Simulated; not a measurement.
**SiO2 (Quartz): a point defect seen from the nuclei (Gd on a Si site)**

Wanted: the field gradients around Gd on a Si site in SiO2 (Quartz), cell charge -1, before and after the neighbours move. The cell is a supercell built from an entry of the Crystallography Open Database (COD). Planned: a single point, then a relaxation, then a check of xc with dispersion.

Method: DFT, PBE, plane-wave PAW, default files, scalar-relativistic, as far as a step names no other.

## Step 1: The starting structure

The structure is triclinic, space group P1 (No. 1). The conventional cell has a = 7.309 Å, b = 7.309 Å, c = 9.832 Å, α = 109.65°, β = 109.65°, γ = 95.47°. Gd (site symmetry 1) is surrounded by 4 O at 1.61 Å. Si (site symmetry 1) has 4 O at 1.61 Å as nearest neighbours. Only part of the 36 independent sites is listed.

Coordinates:

```xyz
36
Lattice="-7.3737 4.2572 5.4091 7.3737 -4.2572 5.4091 2.4579 4.2572 -5.4091" Properties=species:S:1:pos:R:3 pbc="T T T"
Gd    2.6068    0.0000    1.8030
Si    2.6068    0.0000    7.2121
Si    0.1489    4.2572    1.8030
Si    7.5226    0.0000    1.8030
Si   -1.3034    2.2576    3.6061
Si    6.0703   -1.9996    3.6061
Si    3.6124    2.2576   -1.8030
Si    3.6124    2.2576    3.6061
Si    1.1545    1.9996    0.0000
Si    1.1545    1.9996    5.4091
Si   -1.3034    6.2568    0.0000
Si    6.0703    1.9996    0.0000
O    -0.2994    1.7633    4.7654
O    -0.2994    1.7633   -0.6437
O     4.6164    1.7633   -0.6437
O    -2.7573    6.0205   -0.6437
O     1.0805    3.1163    1.1594
O     1.0805    3.1163    6.5685
O    -3.8353    3.1163    6.5685
O     3.5384   -1.1409    6.5685
O    -0.7811    3.6348    2.9624
O     6.5926   -0.6224    2.9624
O     1.6768   -0.6224    2.9624
O     1.6768   -0.6224    8.3715
O     1.6768    0.6224    0.6437
O     1.6768    0.6224    6.0528
O    -0.7811    4.8796    0.6437
O     6.5926    0.6224    0.6437
O     2.1585    2.4939    4.2497
O     2.1585    2.4939   -1.1594
O     4.6164   -1.7633    4.2497
O    -2.7573    2.4939    4.2497
O     3.5384    1.1409    2.4467
O    -3.8353    5.3981    2.4467
O    -1.3774    1.1409    7.8558
O    -1.3774    1.1409    2.4467
```

Atom 1 of the input is the impurity.

## Step 2: First run, atoms as given

input.yaml reads:

```yaml
crystal:
  lattice:
    - [-7.3737, 4.2572076799, 5.4091]
    - [7.3737, -4.2572076799, 5.4091]
    - [2.4579, 4.2572076799, -5.4091]
  atoms:
    - { symbol: Gd, position: [0.1666666666, 0.4318166666, 0.26515], spin: 7.0 }
    - { symbol: Si, position: [0.6666666666, 0.9318166666, 0.26515] }
    - { symbol: Si, position: [0.6666666666, 0.4318166666, 0.76515] }
    - { symbol: Si, position: [0.1666666666, 0.9318166666, 0.76515] }
    - { symbol: Si, position: [0.5984833334, 0.3333333334, 0.26515] }
    - { symbol: Si, position: [0.0984833333, 0.8333333334, 0.26515] }
    - { symbol: Si, position: [0.0984833333, 0.3333333334, 0.76515] }
    - { symbol: Si, position: [0.5984833334, 0.8333333334, 0.76515] }
    - { symbol: Si, position: [0.23485, 0.23485, 0.4697] }
    - { symbol: Si, position: [0.73485, 0.73485, 0.4697] }
    - { symbol: Si, position: [0.73485, 0.23485, 0.9697] }
    - { symbol: Si, position: [0.23485, 0.73485, 0.9697] }
    - { symbol: O, position: [0.6476, 0.5136, 0.2802] }
    - { symbol: O, position: [0.1476, 0.0136, 0.2802] }
    - { symbol: O, position: [0.1476, 0.5136, 0.7802] }
    - { symbol: O, position: [0.6476, 0.0136, 0.7802] }
    - { symbol: O, position: [0.4731666666, 0.4000666666, 0.6589] }
    - { symbol: O, position: [0.9731666666, 0.9000666666, 0.6589] }
    - { symbol: O, position: [0.9731666666, 0.4000666666, 0.1589] }
    - { symbol: O, position: [0.4731666666, 0.9000666666, 0.1589] }
    - { symbol: O, position: [0.7007333334, 0.4078333334, 0.5609] }
    - { symbol: O, position: [0.2007333333, 0.9078333334, 0.5609] }
    - { symbol: O, position: [0.2007333333, 0.4078333334, 0.0609] }
    - { symbol: O, position: [0.7007333334, 0.9078333334, 0.0609] }
    - { symbol: O, position: [0.1326, 0.2666, 0.2802] }
    - { symbol: O, position: [0.6326, 0.7666, 0.2802] }
    - { symbol: O, position: [0.6326, 0.2666, 0.7802] }
    - { symbol: O, position: [0.1326, 0.7666, 0.7802] }
    - { symbol: O, position: [0.6857333334, 0.7588333334, 0.6589] }
    - { symbol: O, position: [0.1857333334, 0.2588333334, 0.6589] }
    - { symbol: O, position: [0.1857333334, 0.7588333334, 0.1589] }
    - { symbol: O, position: [0.6857333334, 0.2588333334, 0.1589] }
    - { symbol: O, position: [0.3601666666, 0.6530666666, 0.5609] }
    - { symbol: O, position: [0.8601666666, 0.1530666666, 0.5609] }
    - { symbol: O, position: [0.8601666666, 0.6530666666, 0.0609] }
    - { symbol: O, position: [0.3601666666, 0.1530666666, 0.0609] }
magnetization:
  spin_polarized: true
total_charge: -1
kpoints:
  mp_grid: { grid: [3, 3, 4] }
scf:
  occupations: { method: fermi_dirac, width: 0.01 }
hamiltonian:
  xc: pbe
  pseudopotentials: { kind: paw }
output:
  forces: true
  stress: true
  populations: true
  efg:
    quadrupole_moments_barn: { Gd: 1.27, O: -0.02558 }
    contact_densities: true
  write_density: true
  write_potential: true
  elf: true
  volumetric_format: npy
```

On the command line:

```sh
> dft run input.yaml --threads 4 --pin off --max-ram 8192MiB --backend cpu --events-out ev --progress --plain --runs-dir out
```

What it wrote:

```text
Warning: RAYON_NUM_THREADS=4 ignored (pool sized by the plan → 4); use --threads N
Gd: projections on atomic orbitals take those of the free atom [Kr 4d10] 4f7 5s2 5p6 5d1 6s2, of charge +0.00 (hamiltonian.pseudopotentials.projection_atoms); the dataset's partial waves leave at most 2.5e-4 of an orbital's norm unspanned inside its sphere
Gd: output.efg is read without spin–orbit coupling, which moves field gradients at and beside such atoms by some per cent and up to a factor of two; PAW files take it under magnetization.noncollinear and magnetization.spin_orbit
Engine: dft, aarch64-unknown-linux-gnu
Pseudopotentials: kind: paw
Pseudopotential: Gd, paw, valence charge 18, recommended cutoff 420 eV (normal), Gd.paw
Pseudopotential: Si, paw, valence charge 4, recommended cutoff 420 eV (normal), Si.paw
Pseudopotential: O, paw, valence charge 6, recommended cutoff 420 eV (normal), O.paw
Functional definition: PBE
  parameter kappa = 0.804
  parameter beta = 0.06672455060314922
  exchange = pbe_x(kappa = kappa, mu = beta*pi^2/3)
  correlation = pbe_c(beta = beta)
Crystal: 36 atoms, lattice volume = 452.798 Å³
Basis set: ecut = 420 eV, 8907 PW (Γ), exchange–correlation on 144×144×100 points (8 copies of the dense FFT grid, shifted against one another)
Bands: 143, of which v1, the nominal top of the filled ones, is band 104 counted from 1 (103 counted from 0)
Symmetry: 1 space group operations
Space group: P1 (ITA 1), of the structure as read, at distance tolerance 7.7e-5 Å
Magnetic group: BNS 1.1 (UNI 1), of the structure as read, at distance tolerance 7.7e-5 Å
k-points: 19 of 36 (time reversal used)
Non-local potential: Gd, projectors of the file, l = 0: 3, l = 1: 2, l = 2: 2, l = 3: 3
Non-local potential: Si, projectors of the file, l = 0: 2, l = 1: 2, l = 2: 2
Non-local potential: O, projectors of the file, l = 0: 2, l = 1: 2, l = 2: 1
PAW form: soft (Blöchl's): semilocal exchange-correlation on the pseudo side does not see the compensation charge
PAW one-centre angular grid: Gd, 590 points (default); XC on 64 Gauss nodes
PAW one-centre angular grid: Si, 110 points (default); XC on 64 Gauss nodes
PAW one-centre angular grid: O, 110 points (default); XC on 64 Gauss nodes
Initial density: superposition of atomic densities (chi_scale 0.1, normalization cell, long waves kept (reshape's long-wave potential 0.40 eV rms))
Starting moments: Σ|m| = 7 μB on 1 of 36 sites
Initial wavefunctions: pseudopotential atomic-orbital guess
Functional: x = pbe(κ = 0.804, μ = 0.2195149727645171), c = pbe(β = 0.06672455060314922)
SCF iter   1: F=—  HF=-29985.304986 eV  |F-HF|=—  |Δ(HF+E_count)|=         —  Δρ=6.54e-2 (↑6.52e-2 ↓6.54e-2)  dr2=9.94e1  dr2_m=2.47e-1  M=7.000 μB ∫|m|=7.140 μB  β_m=0.30  ethr=3.10e-3  ⟨swp⟩=6.0  Hψ=24076  notcnv=0  defer=301
Mixer restart at iter 1: flushing history
preconditioner: auto → Resta (q_TF=auto, 2.395 Å⁻¹)  ε∞=3.1  [insulator: Δε(μ)=3.288 eV  Ē_g=16.964 eV  σ=0.010 eV  W_gap=1.00  n_scr=104 (ndim 8)  ℏωp=24.6 eV  f_vac=0.004  D(μ)=0.00/eV (n_scr^D=0)  ε∞_Penn≈3.1]
spin=Collinear: Resta preconditioning applied to the charge; magnetization (m = ρ↑ − ρ↓) channel mixes plain (no charge-response kernel on spin).
SCF iter   2: F=—  HF=-29966.051673 eV  |F-HF|=—  |Δ(HF+E_count)|=    1.93e1  Δρ=3.45e-2 (↑3.41e-2 ↓3.45e-2)  dr2=3.52e1  dr2_m=4.62e-2  M=7.000 μB ∫|m|=7.102 μB  β_m=0.47  ethr=3.10e-3  ⟨swp⟩=3.8  Hψ=10791  notcnv=0  defer=1257
[... 8 lines left out ...]
SCF iter  11: F=—  HF=-29957.975153 eV  |F-HF|=—  |Δ(HF+E_count)|=   2.12e-6  Δρ=7.20e-6 (↑7.20e-6 ↓5.87e-6)  dr2=6.31e-7  dr2_m=1.90e-8  M=7.000 μB ∫|m|=7.062 μB  β_m=0.84  ethr=1.29e-9  ⟨swp⟩=2.0  Hψ=9367  notcnv=0  defer=1257
SCF iter  12: F=—  HF=-29957.975154 eV  |F-HF|=—  |Δ(HF+E_count)|=   7.37e-7  Δρ=4.64e-6 (↑4.64e-6 ↓4.39e-6)  dr2=2.93e-7  dr2_m=1.01e-9  M=7.000 μB ∫|m|=7.062 μB  β_m=0.77  ethr=3.05e-10  ⟨swp⟩=2.0  Hψ=9367  notcnv=0  defer=1257
[... 63 lines left out ...]
  atom  18  O  V_zz =    +9.177495   η = 0.1915   by run symmetry: allowed   C_q = -5.6765 MHz
            electrostatic potential = -619.623418 V   contact ρ = 2153.606906 e/Å³   contact ρ_s (e/Å³): all electrons +0.015275, valence +0.015647
  atom  19  O  V_zz =    +5.490669   η = 0.0568   by run symmetry: allowed   C_q = -3.3961 MHz
            electrostatic potential = -622.406456 V   contact ρ = 2158.938766 e/Å³   contact ρ_s (e/Å³): all electrons -0.477263, valence -0.464372
  atom  20  O  V_zz =    +9.210589   η = 0.2098   by run symmetry: allowed   C_q = -5.6969 MHz
            electrostatic potential = -619.757562 V   contact ρ = 2153.501357 e/Å³   contact ρ_s (e/Å³): all electrons +0.008292, valence +0.008584
  atom  21  O  V_zz =    +9.106882   η = 0.1851   by run symmetry: allowed   C_q = -5.6328 MHz
            electrostatic potential = -619.606614 V   contact ρ = 2153.546978 e/Å³   contact ρ_s (e/Å³): all electrons +0.003358, valence +0.003508
  atom  22  O  V_zz =    +9.206410   η = 0.2094   by run symmetry: allowed   C_q = -5.6944 MHz
            electrostatic potential = -619.635532 V   contact ρ = 2153.561498 e/Å³   contact ρ_s (e/Å³): all electrons +0.007335, valence +0.007622
  atom  23  O  V_zz =    +5.585870   η = 0.0578   by run symmetry: allowed   C_q = -3.4550 MHz
            electrostatic potential = -622.437124 V   contact ρ = 2158.845306 e/Å³   contact ρ_s (e/Å³): all electrons -0.469293, valence -0.455117
  atom  24  O  V_zz =    +9.215058   η = 0.1237   by run symmetry: allowed   C_q = -5.6997 MHz
            electrostatic potential = -620.178144 V   contact ρ = 2153.580188 e/Å³   contact ρ_s (e/Å³): all electrons +0.022874, valence +0.024357
  atom  25  O  V_zz =    +5.618413   η = 0.0573   by run symmetry: allowed   C_q = -3.4751 MHz
            electrostatic potential = -622.446702 V   contact ρ = 2158.872275 e/Å³   contact ρ_s (e/Å³): all electrons -0.468891, valence -0.455085
  atom  26  O  V_zz =    +9.219718   η = 0.1754   by run symmetry: allowed   C_q = -5.7026 MHz
            electrostatic potential = -619.764122 V   contact ρ = 2153.562660 e/Å³   contact ρ_s (e/Å³): all electrons +0.006330, valence +0.006589
  atom  27  O  V_zz =    +9.104907   η = 0.1224   by run symmetry: allowed   C_q = -5.6316 MHz
            electrostatic potential = -620.023172 V   contact ρ = 2153.577275 e/Å³   contact ρ_s (e/Å³): all electrons +0.021384, valence +0.022711
  atom  28  O  V_zz =    +9.144557   η = 0.2122   by run symmetry: allowed   C_q = -5.6561 MHz
            electrostatic potential = -619.619423 V   contact ρ = 2153.572420 e/Å³   contact ρ_s (e/Å³): all electrons +0.007509, valence +0.007873
  atom  29  O  V_zz =    +9.063989   η = 0.2216   by run symmetry: allowed   C_q = -5.6063 MHz
            electrostatic potential = -619.956865 V   contact ρ = 2153.581976 e/Å³   contact ρ_s (e/Å³): all electrons +0.057686, valence +0.060982
  atom  30  O  V_zz =    +8.691748   η = 0.1926   by run symmetry: allowed   C_q = -5.3760 MHz
            electrostatic potential = -620.389712 V   contact ρ = 2153.777611 e/Å³   contact ρ_s (e/Å³): all electrons +0.038668, valence +0.041167
  atom  31  O  V_zz =    +9.163371   η = 0.1784   by run symmetry: allowed   C_q = -5.6677 MHz
            electrostatic potential = -619.723557 V   contact ρ = 2153.647622 e/Å³   contact ρ_s (e/Å³): all electrons +0.064182, valence +0.065377
  atom  32  O  V_zz =    +8.918226   η = 0.2276   by run symmetry: allowed   C_q = -5.5161 MHz
            electrostatic potential = -619.955009 V   contact ρ = 2153.711698 e/Å³   contact ρ_s (e/Å³): all electrons +0.018070, valence +0.019077
  atom  33  O  V_zz =    +5.485880   η = 0.0457   by run symmetry: allowed   C_q = -3.3931 MHz
            electrostatic potential = -622.430855 V   contact ρ = 2158.914156 e/Å³   contact ρ_s (e/Å³): all electrons -0.475126, valence -0.461774
  atom  34  O  V_zz =    +8.974794   η = 0.1737   by run symmetry: allowed   C_q = -5.5511 MHz
            electrostatic potential = -620.043561 V   contact ρ = 2153.656021 e/Å³   contact ρ_s (e/Å³): all electrons +0.064461, valence +0.066556
  atom  35  O  V_zz =    +9.123407   η = 0.2264   by run symmetry: allowed   C_q = -5.6430 MHz
            electrostatic potential = -619.666816 V   contact ρ = 2153.550276 e/Å³   contact ρ_s (e/Å³): all electrons +0.006593, valence +0.006812
  atom  36  O  V_zz =    +9.253983   η = 0.1695   by run symmetry: allowed   C_q = -5.7238 MHz
            electrostatic potential = -619.606503 V   contact ρ = 2153.555162 e/Å³   contact ρ_s (e/Å³): all electrons +0.012789, valence +0.013160
--- Band table (eV; the first three rows and the last of 38) ---
[... 4 lines left out ...]
--- Löwdin populations: 36 sites ---
  site symbol       q [e]    m [muB]
[... 36 lines left out ...]
  spilling = 0.012531 (of n_electrons = 207.000000)
```

Run time: 3.1 min. Hardware: 4 threads of Arm Neoverse V2, shared host; peak memory 2.8 GiB.

The run ends with gap on the mesh 0.76 eV, largest force 26.514 eV/Å, pressure 27.6 GPa, net moment 7.00 μB.

Site by site (atoms counted from 1): 13 of 36, those nearest the defect, the farthest of each element and the two largest gradients.

```csv
site,atoms,distance from the defect (Å),V_zz (10²¹ V/m²),η,C_Q (MHz),m (μB),A_iso (MHz)
Gd,1,0.00,6.69,0.23,205 (¹⁵⁵Gd),5.70,-127.2 (¹⁵⁷Gd)
O33,33,1.61,5.49,0.05,-3.39 (¹⁷O),0.01,6.1 (¹⁷O)
O19,19,1.61,5.49,0.06,-3.40 (¹⁷O),0.01,6.1 (¹⁷O)
O25,25,1.61,5.62,0.06,-3.48 (¹⁷O),0.01,6.0 (¹⁷O)
O23,23,1.61,5.59,0.06,-3.45 (¹⁷O),0.01,6.0 (¹⁷O)
Si11,11,3.06,-1.68,0.82,–,0.00,-3.7 (²⁹Si)
Si9,9,3.06,-1.66,0.33,–,0.00,-3.9 (²⁹Si)
Si8,8,3.06,-1.56,0.64,–,0.00,-3.6 (²⁹Si)
Si7,7,3.06,-1.73,0.13,–,0.00,-3.7 (²⁹Si)
O36,36,4.19,9.25,0.17,-5.72 (¹⁷O),0.00,-0.2 (¹⁷O)
O26,26,4.39,9.22,0.18,-5.70 (¹⁷O),0.00,-0.1 (¹⁷O)
Si4,4,4.92,0.82,0.54,–,0.00,-0.1 (²⁹Si)
O21,21,5.10,9.11,0.19,-5.63 (¹⁷O),0.00,0.0 (¹⁷O)
```

V_zz is the principal component of the electric field gradient with the largest magnitude, η = (V_xx − V_yy)/V_zz and C_Q = eQV_zz/h. Quadrupole moments are those of Pyykkö's year-2017 table. A dash under C_Q marks elements without a common quadrupolar isotope.

A_iso = (2μ₀/3) g_e μB g_N μN ρ_s(0)/(2S h), from the all-electron spin density at the nucleus.

Direction of the V_zz axis (Cartesian unit vector):

```csv
site,atom,x,y,z
Gd,1,-0.03,0.89,0.45
Si2,2,0.99,-0.14,0.06
Si3,3,0.99,0.14,-0.06
Si4,4,1.00,0.01,0.01
Si5,5,-0.41,0.91,-0.05
Si6,6,-0.42,0.90,0.10
Si7,7,0.42,0.87,-0.26
Si8,8,-0.11,0.49,0.87
Si9,9,-0.35,0.89,-0.29
Si10,10,0.47,0.87,0.17
```

Density in a lattice plane of the grid's cell (edges 10.09 and 10.09 Å, at 0.265 of the third edge), which holds Gd and Si and O.

Ten even steps from ' ' (0.01 e/Å³) to '@' (12.01 e/Å³):
```
    ..::..              ....                    
                                                
            ..                                  
          ....              ..----              
                            --++::              
                            ....                
                                                
                                                
                              ::--..            
  ..  ..----..              ::++==              
..::..++@@##::              ..::..              
..  ::##%%--                                    
    ..::..                          ..          
    ..----                        ....          
    --++::                                      
    ....                                        
                                                
                                                
      ::--..                                    
    ::++==                ..                    
```
Columns run along the first of these edges and rows up along the second, over one cell in 24 and 20 even steps from the bottom left corner. Atoms in the plane (fractional): Gd at (0.17, 0.43), Si at (0.67, 0.93), Si at (0.60, 0.33), Si at (0.10, 0.83), O at (0.65, 0.51), O at (0.15, 0.01), O at (0.13, 0.27), O at (0.63, 0.77).

ELF in the same plane.

Ten even steps from ' ' (0.00) to '@' (0.87):
```
--##@@@@@@==......  --%%@@@@@@--::..--==--      
..++##**----**##==  --%%@@%%++  ........        
........++@@@@@@**  ::++++::--%%@@##--        ..
==....::%%@@@@@@==        ==@@%%%%%%++      --==
==::..--##@@@@**..      --%%%%==%%%%--    ::++++
....  ..==++--          ++@@@@@@%%--      ::==--
                        ::++**--......    ....  
    ..    ..    ..::      ..::++####++..        
==##++..==**--..----      --%%@@%%@@##..      ..
@@@@**==@@@@**::::::    ..##@@==##@@==      ..**
@@@@==%%==##%%::..      --##@@@@@@==  ....  --%%
@@==##%%**@@**..        ..++##**::--**##==..--%%
::..++++++--..        ..........++@@@@@@++..::++
  ::**%%%%%%==      --====....::%%@@@@@@==      
--@@%%==%%%%--    ::++++==::..--##@@@@**..      
++%%@@@@%%==      ::==--....  ..==++--          
--**##++::....    ....                          
  ..::==####++..                      ......    
  ::##@@%%@@##..      ..==##**--....::--==--    
..##@@==**@@==      ..**@@@@%%++  ..--++++--    
```
Columns run along the first of these edges and rows up along the second, over one cell in 24 and 20 even steps from the bottom left corner. Atoms in the plane (fractional): Gd at (0.17, 0.43), Si at (0.67, 0.93), Si at (0.60, 0.33), Si at (0.10, 0.83), O at (0.65, 0.51), O at (0.15, 0.01), O at (0.13, 0.27), O at (0.63, 0.77).

Both are smooth fields of the valence electrons: close to the nuclei they are not physical.

Spin density (up less down) in a lattice plane of the grid's cell (edges 10.09 and 10.09 Å, at 0.265 of the third edge), which holds Gd and Si and O.

Values in e/Å³, 12 rows by 12 columns:
```
 0.00  0.00  0.00  0.00  0.00  0.00  0.00  0.00  0.00  0.00  0.00  0.00
 0.00  0.00  0.00  0.00  0.00  0.00  0.00  0.00  0.00  0.00  0.00  0.00
 0.00  0.00  0.00  0.00  0.00  0.00  0.00  0.00  0.00  0.00  0.00  0.00
 0.00  0.00  0.00  0.00  0.00  0.00  0.00  0.00  0.00  0.00  0.00  0.00
 0.00  0.00  0.02  0.03  0.01  0.00  0.00  0.00  0.00  0.00  0.00  0.00
 0.01  0.01  1.37  0.36  0.01  0.00  0.00  0.00  0.00  0.00  0.00  0.00
 0.00  0.57 11.57  0.25  0.01  0.00  0.00  0.00  0.00  0.00  0.00  0.00
 0.01  0.08  0.04  0.01  0.00  0.00  0.00  0.00  0.00  0.00  0.00  0.00
 0.00  0.01  0.01  0.00  0.00  0.00  0.00  0.00  0.00  0.00  0.00  0.00
 0.00  0.01  0.01  0.00  0.00  0.00  0.00  0.00  0.00  0.00  0.00  0.00
 0.00  0.00  0.00  0.00  0.00  0.00  0.00  0.00  0.00  0.00  0.00  0.00
 0.00  0.00  0.00  0.00  0.00  0.00  0.00  0.00  0.00  0.00  0.00  0.00
```
Columns run along the first of these edges and rows up along the second, over one cell in 12 and 12 even steps from the bottom left corner. Atoms in the plane (fractional): Gd at (0.17, 0.43), Si at (0.67, 0.93), Si at (0.60, 0.33), Si at (0.10, 0.83), O at (0.65, 0.51), O at (0.15, 0.01), O at (0.13, 0.27), O at (0.63, 0.77).

Maxima of ELF outside the ion cores: 0.86 beside O, off the lines to its neighbours, 0.7 Å from O; 0.86 in the shell around O, 0.6 Å from O; 0.86 on the O–Si line, 0.7 Å from O.

[end of part 1 of 3]
